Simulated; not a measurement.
# BeS: energies, forces and stress near the listed structure, part 2 of 2

How do energy, forces, pressure and gap of BeS change under moves of single atoms, random distortions, further strains and shifts, swapped elements, other functionals? Each case is one self-consistent run.

DFT PBEsol, scalar-relativistic, plane waves, PAW. The steps go on from the part before.

## 6. One atom moved

The COD entry's cell or inner coordinates are ideal or old and differ from later refinements, so a difference from it is no clean test against experiment.

The change: atom 2 (S) moved by 0.15 Å.

input.yaml reads:

```yaml
crystal:
  lattice:
    - [0.0, 2.425, 2.425]
    - [2.425, 0.0, 2.425]
    - [2.425, 2.425, 0.0]
  atoms:
    - { symbol: Be, position: [0.0, 0.0, 0.0] }
    - { symbol: S, position: [0.7190721649, 0.7809278351, 0.7809278351] }
basis:
  ecutwfc: 420
kpoints:
  mp_grid: { grid: [8, 8, 8] }
hamiltonian:
  xc: pbesol
scf:
  occupations: { method: gaussian, width: 0.02 }
output:
  forces: true
  stress: true
  eigenvalues: true
  populations: true
```

The log of the run (excerpt; [...] marks lines left out):

```text
Warning: RAYON_NUM_THREADS=1 ignored (pool sized by the plan → 1); use --threads N
[...]
Pseudopotentials: kind: paw
Pseudopotential: Be, paw, valence charge 2, recommended cutoff 420 eV (normal), Be.paw
Pseudopotential: S, paw, valence charge 6, recommended cutoff 420 eV (normal), S.paw
Functional definition: PBEsol
[...]
Crystal: 2 atoms, lattice volume = 28.521 Å³
Basis set: ecut = 420 eV, 537 PW (Γ), exchange–correlation on 48×48×48 points (8 copies of the dense FFT grid, shifted against one another)
Bands: 8, of which v1, the nominal top of the filled ones, is band 4 counted from 1 (3 counted from 0)
Symmetry: 4 space group operations
Space group: Imm2 (ITA 44), of the structure as read, at distance tolerance 3.1e-5 Å
k-points: 95 of 512 (time reversal used)
[...]
SCF iter   1: F=—  HF=-977.350928 eV  |F-HF|=—  |Δ(HF+E_count)|=         —  Δρ=3.55e-3  dr2=4.91e-3  ethr=1.77e-3  ⟨swp⟩=5.5  Hψ=6307  notcnv=0
[...]
SCF iter   6: F=-977.349531 eV  HF=-977.349531 eV  |F-HF|=1.14e-11  |Δ(HF+E_count)|=   3.01e-8  Δρ=1.45e-6  dr2=4.92e-10  ethr=1.01e-9  ⟨swp⟩=2.1  Hψ=2632  notcnv=0
[...]
SCF converged after 6 iterations
Free energy (F): -977.349531 eV
[...]
E sigma→0 (E₀):  -977.349531 eV
Fermi energy:    6.944652 eV
[...]
--- Forces (eV/Å), atoms counted from 1 ---
  atom   1  Be     1.23989513     0.00000000    -0.00000000
  atom   2  S     -1.23989610     0.00000000    -0.00000000
[...]
--- Stress (GPa, compression-positive) ---
       -0.195740       0.000000      -0.000000
        0.000000       0.791342       4.000274
       -0.000000       4.000274       0.791342
  P = ⅓ Tr σ = 0.4623 GPa (4.623 kbar)
--- Band table (eV; the first three rows and the last of 95) ---
  k-point 0: bands = ["-8.4177", "4.7224", "5.3581", "5.7246", "10.7292", "10.7856", "11.0891", "11.1886"]
[...]
--- Löwdin populations: 2 sites ---
  site symbol       q [e]
     0     Be      0.5964
     1      S      7.0876
  spilling = 0.039499 (of n_electrons = 8.000000)
```

Run time: 2.5 s. Hardware: 1 thread of an x86-64 CPU, shared host; peak memory 0.38 GiB.

Per atom:

| atom | Löwdin electrons |
| --- | --- |
| Be1 | 0.60 |
| S2 | 7.09 |

The Löwdin counts miss 0.32 of the 8 electrons, which the atomic orbitals do not span, so they are no charges.

## 7. A random distortion, cell strained

What differs from the listed cell: strain xx, yy, zz, yz, xz, xy = +3.5, +3.0, +3.7, +0.3, +0.2, +0.5 %; atoms moved by 0.03 Å root mean square, at most 0.03 Å.

input.yaml reads:

```yaml
crystal:
  lattice:
    - [0.01748425, 2.5063345, 2.5217575]
    - [2.51479775, 0.01995775, 2.519284]
    - [2.5215635, 2.51062675, 0.013192]
  atoms:
    - { symbol: Be, position: [0.0018061856, 0.0024536082, -0.0103381443] }
    - { symbol: S, position: [0.7481938144, 0.7475463918, 0.7603381443] }
basis:
  ecutwfc: 420
kpoints:
  mp_grid: { grid: [8, 8, 8] }
hamiltonian:
  xc: pbesol
scf:
  occupations: { method: gaussian, width: 0.02 }
output:
  forces: true
  stress: true
  eigenvalues: true
  populations: true
```

The log of the run (excerpt; [...] marks lines left out):

```text
Warning: RAYON_NUM_THREADS=1 ignored (pool sized by the plan → 1); use --threads N
[...]
Pseudopotentials: kind: paw
Pseudopotential: Be, paw, valence charge 2, recommended cutoff 420 eV (normal), Be.paw
Pseudopotential: S, paw, valence charge 6, recommended cutoff 420 eV (normal), S.paw
Functional definition: PBEsol
[...]
Crystal: 2 atoms, lattice volume = 31.523 Å³
Basis set: ecut = 420 eV, 609 PW (Γ), exchange–correlation on 48×48×48 points (8 copies of the dense FFT grid, shifted against one another)
Bands: 8, of which v1, the nominal top of the filled ones, is band 4 counted from 1 (3 counted from 0)
Symmetry: 1 space group operations
Space group: P1 (ITA 1), of the structure as read, at distance tolerance 3.2e-5 Å
k-points: 260 of 512 (time reversal used)
[...]
SCF iter   1: F=—  HF=-977.340081 eV  |F-HF|=—  |Δ(HF+E_count)|=         —  Δρ=3.11e-3  dr2=4.54e-3  ethr=1.77e-3  ⟨swp⟩=5.6  Hψ=17293  notcnv=0
[...]
SCF iter   6: F=-977.338881 eV  HF=-977.338881 eV  |F-HF|=1.98e-11  |Δ(HF+E_count)|=   2.10e-9  Δρ=7.14e-7  dr2=1.55e-10  ethr=1.00e-10  ⟨swp⟩=1.5  Hψ=6543  notcnv=0
[...]
SCF converged after 6 iterations
Free energy (F): -977.338881 eV
[...]
E sigma→0 (E₀):  -977.338881 eV
Fermi energy:    5.856069 eV
[...]
--- Forces (eV/Å), atoms counted from 1 ---
  atom   1  Be     0.21134427     0.23810591    -0.12255711
  atom   2  S     -0.21134466    -0.23810633     0.12255748
[...]
--- Stress (GPa, compression-positive) ---
       -8.470588      -0.798899       0.014814
       -0.798899      -8.094506      -0.174502
        0.014814      -0.174501      -8.615082
  P = ⅓ Tr σ = -8.3934 GPa (-83.934 kbar)
--- Band table (eV; the first three rows and the last of 260) ---
  k-point 0: bands = ["-8.8706", "4.0312", "4.1693", "4.4103", "9.0926", "9.7407", "9.8456", "9.9079"]
[...]
--- Löwdin populations: 2 sites ---
  site symbol       q [e]
     0     Be      0.6124
     1      S      7.0799
  spilling = 0.038472 (of n_electrons = 8.000000)
```

Wall time 7.4 s (1 thread of an x86-64 CPU, shared host); peak memory 0.43 GiB.

Site by site:

| atom | Löwdin electrons |
| --- | --- |
| Be1 | 0.61 |
| S2 | 7.08 |

The Löwdin counts miss 0.31 of the 8 electrons, which the atomic orbitals do not span, so they are no charges.

Sizes of the forces (eV/Å): Be1 0.34, S2 0.34.

## 8. Functional and cell changed: PBE

Against the listed cell: strain xx, yy, zz, yz, xz, xy = -1.2, -1.2, -1.2, +0.0, +0.0, +0.0 %.

input.yaml reads:

```yaml
crystal:
  lattice:
    - [0.0, 2.3960455, 2.3960455]
    - [2.3960455, 0.0, 2.3960455]
    - [2.3960455, 2.3960455, 0.0]
  atoms:
    - { symbol: Be, position: [0.0, 0.0, 0.0] }
    - { symbol: S, position: [0.75, 0.75, 0.75] }
basis:
  ecutwfc: 420
kpoints:
  mp_grid: { grid: [8, 8, 8] }
hamiltonian:
  xc: pbe
scf:
  occupations: { method: gaussian, width: 0.02 }
output:
  forces: true
  stress: true
  eigenvalues: true
```

The log of the run (excerpt; [...] marks lines left out):

```text
Warning: RAYON_NUM_THREADS=1 ignored (pool sized by the plan → 1); use --threads N
[...]
Pseudopotentials: kind: paw
Pseudopotential: Be, paw, valence charge 2, recommended cutoff 420 eV (normal), Be.paw
Pseudopotential: S, paw, valence charge 6, recommended cutoff 420 eV (normal), S.paw
Functional definition: PBE
[...]
Crystal: 2 atoms, lattice volume = 27.512 Å³
Basis set: ecut = 420 eV, 537 PW (Γ), exchange–correlation on 48×48×48 points (8 copies of the dense FFT grid, shifted against one another)
Bands: 8, of which v1, the nominal top of the filled ones, is band 4 counted from 1 (3 counted from 0)
Symmetry: 24 space group operations
Space group: F-43m (ITA 216), of the structure as read, at distance tolerance 3.0e-5 Å
k-points: 29 of 512 (time reversal used)
[...]
SCF iter   1: F=—  HF=-996.942369 eV  |F-HF|=—  |Δ(HF+E_count)|=         —  Δρ=9.56e-4  dr2=2.71e-4  ethr=1.77e-3  ⟨swp⟩=5.4  Hψ=1932  notcnv=0
[...]
SCF iter   6: F=-996.941868 eV  HF=-996.941868 eV  |F-HF|=1.54e-10  |Δ(HF+E_count)|=   3.13e-8  Δρ=1.17e-6  dr2=4.20e-10  ethr=2.79e-10  ⟨swp⟩=2.0  Hψ=779  notcnv=0
[...]
SCF converged after 6 iterations
Free energy (F): -996.941868 eV
[...]
E sigma→0 (E₀):  -996.941868 eV
Fermi energy:    7.275524 eV
[...]
--- Forces (eV/Å), atoms counted from 1 ---
  atom   1  Be    -0.00000000     0.00000000     0.00000000
  atom   2  S     -0.00000000     0.00000000     0.00000000
[...]
--- Stress (GPa, compression-positive) ---
        5.350693      -0.000000      -0.000000
       -0.000000       5.350693       0.000000
       -0.000000       0.000000       5.350693
  P = ⅓ Tr σ = 5.3507 GPa (53.507 kbar)
--- Band table (eV; the first three rows and the last of 29) ---
  k-point 0: bands = ["-8.1768", "5.7626", "5.7626", "5.7626", "11.3952", "11.3952", "11.3952", "11.9601"]
[...]
```

It took 1 s on 1 thread of an x86-64 CPU, shared host; peak memory 0.33 GiB.

## 9. A change within a subgroup

Against the listed cell: strain xx, yy, zz, yz, xz, xy = +7.6, +1.6, +1.6, +0.0, +0.0, +0.0 %.

input.yaml reads:

```yaml
crystal:
  lattice:
    - [0.0, 2.4625875, 2.4625875]
    - [2.6080875, 0.0, 2.4625875]
    - [2.6080875, 2.4625875, 0.0]
  atoms:
    - { symbol: Be, position: [0.0, 0.0, 0.0] }
    - { symbol: S, position: [0.75, 0.75, 0.75] }
basis:
  ecutwfc: 420
kpoints:
  mp_grid: { grid: [8, 8, 8] }
hamiltonian:
  xc: pbesol
scf:
  occupations: { method: gaussian, width: 0.02 }
output:
  forces: true
  stress: true
  eigenvalues: true
  populations: true
```

The log of the run (excerpt; [...] marks lines left out):

```text
Warning: RAYON_NUM_THREADS=1 ignored (pool sized by the plan → 1); use --threads N
[...]
Pseudopotentials: kind: paw
Pseudopotential: Be, paw, valence charge 2, recommended cutoff 420 eV (normal), Be.paw
Pseudopotential: S, paw, valence charge 6, recommended cutoff 420 eV (normal), S.paw
Functional definition: PBEsol
[...]
Crystal: 2 atoms, lattice volume = 31.633 Å³
Basis set: ecut = 420 eV, 609 PW (Γ), exchange–correlation on 48×48×48 points (8 copies of the dense FFT grid, shifted against one another)
Bands: 8, of which v1, the nominal top of the filled ones, is band 4 counted from 1 (3 counted from 0)
Symmetry: 8 space group operations
Space group: I-4m2 (ITA 119), of the structure as read, at distance tolerance 3.2e-5 Å
k-points: 59 of 512 (time reversal used)
[...]
SCF iter   1: F=—  HF=-977.325778 eV  |F-HF|=—  |Δ(HF+E_count)|=         —  Δρ=3.08e-3  dr2=4.49e-3  ethr=1.77e-3  ⟨swp⟩=5.8  Hψ=3904  notcnv=0
[...]
SCF iter   6: F=-977.324616 eV  HF=-977.324616 eV  |F-HF|=6.86e-11  |Δ(HF+E_count)|=   3.43e-9  Δρ=7.34e-7  dr2=2.06e-10  ethr=1.45e-10  ⟨swp⟩=1.8  Hψ=1530  notcnv=0
[...]
SCF converged after 6 iterations
Free energy (F): -977.324616 eV
[...]
E sigma→0 (E₀):  -977.324616 eV
Fermi energy:    5.733774 eV
[...]
--- Forces (eV/Å), atoms counted from 1 ---
  atom   1  Be     0.00000000     0.00000000    -0.00000000
  atom   2  S      0.00000000    -0.00000000    -0.00000000
[...]
--- Stress (GPa, compression-positive) ---
      -12.452170       0.000000       0.000000
        0.000000      -6.912242      -0.000000
        0.000000      -0.000000      -6.912242
  P = ⅓ Tr σ = -8.7589 GPa (-87.589 kbar)
--- Band table (eV; the first three rows and the last of 59) ---
  k-point 0: bands = ["-8.8797", "3.9683", "4.2803", "4.2803", "9.0309", "9.7791", "9.7791", "9.8604"]
[...]
--- Löwdin populations: 2 sites ---
  site symbol       q [e]
     0     Be      0.6132
     1      S      7.0792
  spilling = 0.038459 (of n_electrons = 8.000000)
```

It took 2 s on 1 thread of an x86-64 CPU, shared host; peak memory 0.36 GiB.

Per atom:

| atom | Löwdin electrons |
| --- | --- |
| Be1 | 0.61 |
| S2 | 7.08 |

The Löwdin counts miss 0.31 of the 8 electrons, which the atomic orbitals do not span, so they are no charges.

## 10. Summary of results

The summary covers parts 1 to 2.

```
step                                               case  energy (meV/atom)  pressure (GPa)  largest force (eV/Å)  gap on the mesh (eV)
   3  substitution of an element, cell strained: S → Te                n/a            19.9                  0.00                  1.22
   5  substitution of an element, cell strained: S → Te                n/a             1.1                  0.00                  1.79
   6                                     one atom moved               +0.0             0.5                  1.24                  2.44
   7                 a random distortion, cell strained               +5.3            -8.4                  0.34                  2.89
   8                   functional and cell changed: PBE                n/a             5.4                  0.00                  3.03
   9                         a change within a subgroup              +12.5            -8.8                  0.00                  2.91
```

Energies are counted from step 6, with the smearing taken to zero. Other atoms or functionals have another zero of energy (n/a). 

What this shows: Among the distorted cells of the listed formula and level the largest force, 1.24 eV/Å, comes in step 6, shared by 2 atoms. Among the distorted cells of the listed formula and level the gap runs from 2.44 eV to 2.91 eV. These runs have no spin-orbit coupling; with Te it would split and shift bands.

The gaps are Kohn-Sham values of a semilocal functional, not quasiparticle or optical gaps. Such gaps usually fall short of the measured ones; spin-orbit coupling, left out here, narrows gaps with Te, so the two errors partly cancel.
